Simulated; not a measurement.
# TePb2S under changes of volume

One of the cells (31.041 Å³/atom); the others are scaled copies at fixed shape and fractional positions:

```
Pb Te S
1.0
     2.22198    1.28286    7.25989
    -2.22198    1.28286    7.25989
     0.00000   -2.56572    7.25989
Pb Te S
2 1 1
Direct
  0.25829 0.25829 0.25829
  0.74171 0.74171 0.74171
  0.50000 0.50000 0.50000
  0.00000 0.00000 0.00000
```

The cell comes from a database or a generator and needn't be the stable form of this composition.

```yaml
Program: an electronic-structure code
Functional: LDA
Potentials_or_basis: built-in PAW
Cutoff: "420 eV (not typed: the program's choice for these potentials)"
k_mesh: 6 × 6 × 6
Occupations: fermi-dirac, width 0.05 eV
Spin: no spin polarisation
```

```csv
volume (Å³/atom),energy over the lowest point (meV/atom),pressure (GPa),gap on the mesh (eV),largest force (eV/Å)
29.179,0.00,-1.3,0.37,0.074
29.800,7.02,-2.3,0.43,0.059
30.420,17.73,-3.2,0.49,0.046
31.041,31.73,-4.0,0.54,0.033
31.662,48.63,-4.7,0.58,0.022
32.283,?,?,?,?
32.904,89.88,-5.9,0.67,0.003
```

Q: What does the run at 32.283 Å³/atom give?

A: Energy over the lowest point 68.11 meV/atom; pressure -5.3 GPa; gap on the mesh 0.63 eV; largest force 0.012 eV/Å.

Worked out: A Birch-Murnaghan fit of order 3 (a polynomial in V^(-2/3)) to the other rows has its minimum at 28.48 Å³/atom, just outside them, with B0 = V·E''(V) = 56 GPa and B' = 4.5 at fixed shape and positions, which overstates the stiffness. It gives 68.12 meV/atom at 32.283 Å³/atom, against the run's 68.11, and -dE/dV = -5.3 GPa, against -5.3. A straight line through the other rows of the gap, of slope 2.48 eV per unit of ln V, gives 0.63 eV, against the run's 0.63.

Energies are extrapolated to zero smearing.

Caveats: spin-orbit coupling is left out, which as a rule narrows the gap of such compounds by several tenths of an eV; the PAW data sets come from PBE, with cores solved anew for the run's functional, which leaves a small shift of forces and pressure.

A mesh can miss the band edges.

Timing: 7 timed runs behind this (LDA single point; inputs of 4 atoms) took 4.5 to 6.4 s of wall time each (median 5.4 s), on one thread of Intel Xeon at 2.3 GHz. Launch command: `dft run input.yaml --threads 1 --pin off --max-ram 3584MiB --backend cpu --events-out ev --progress --plain --runs-dir out`. The hosts were shared with other jobs. The program was a development build.
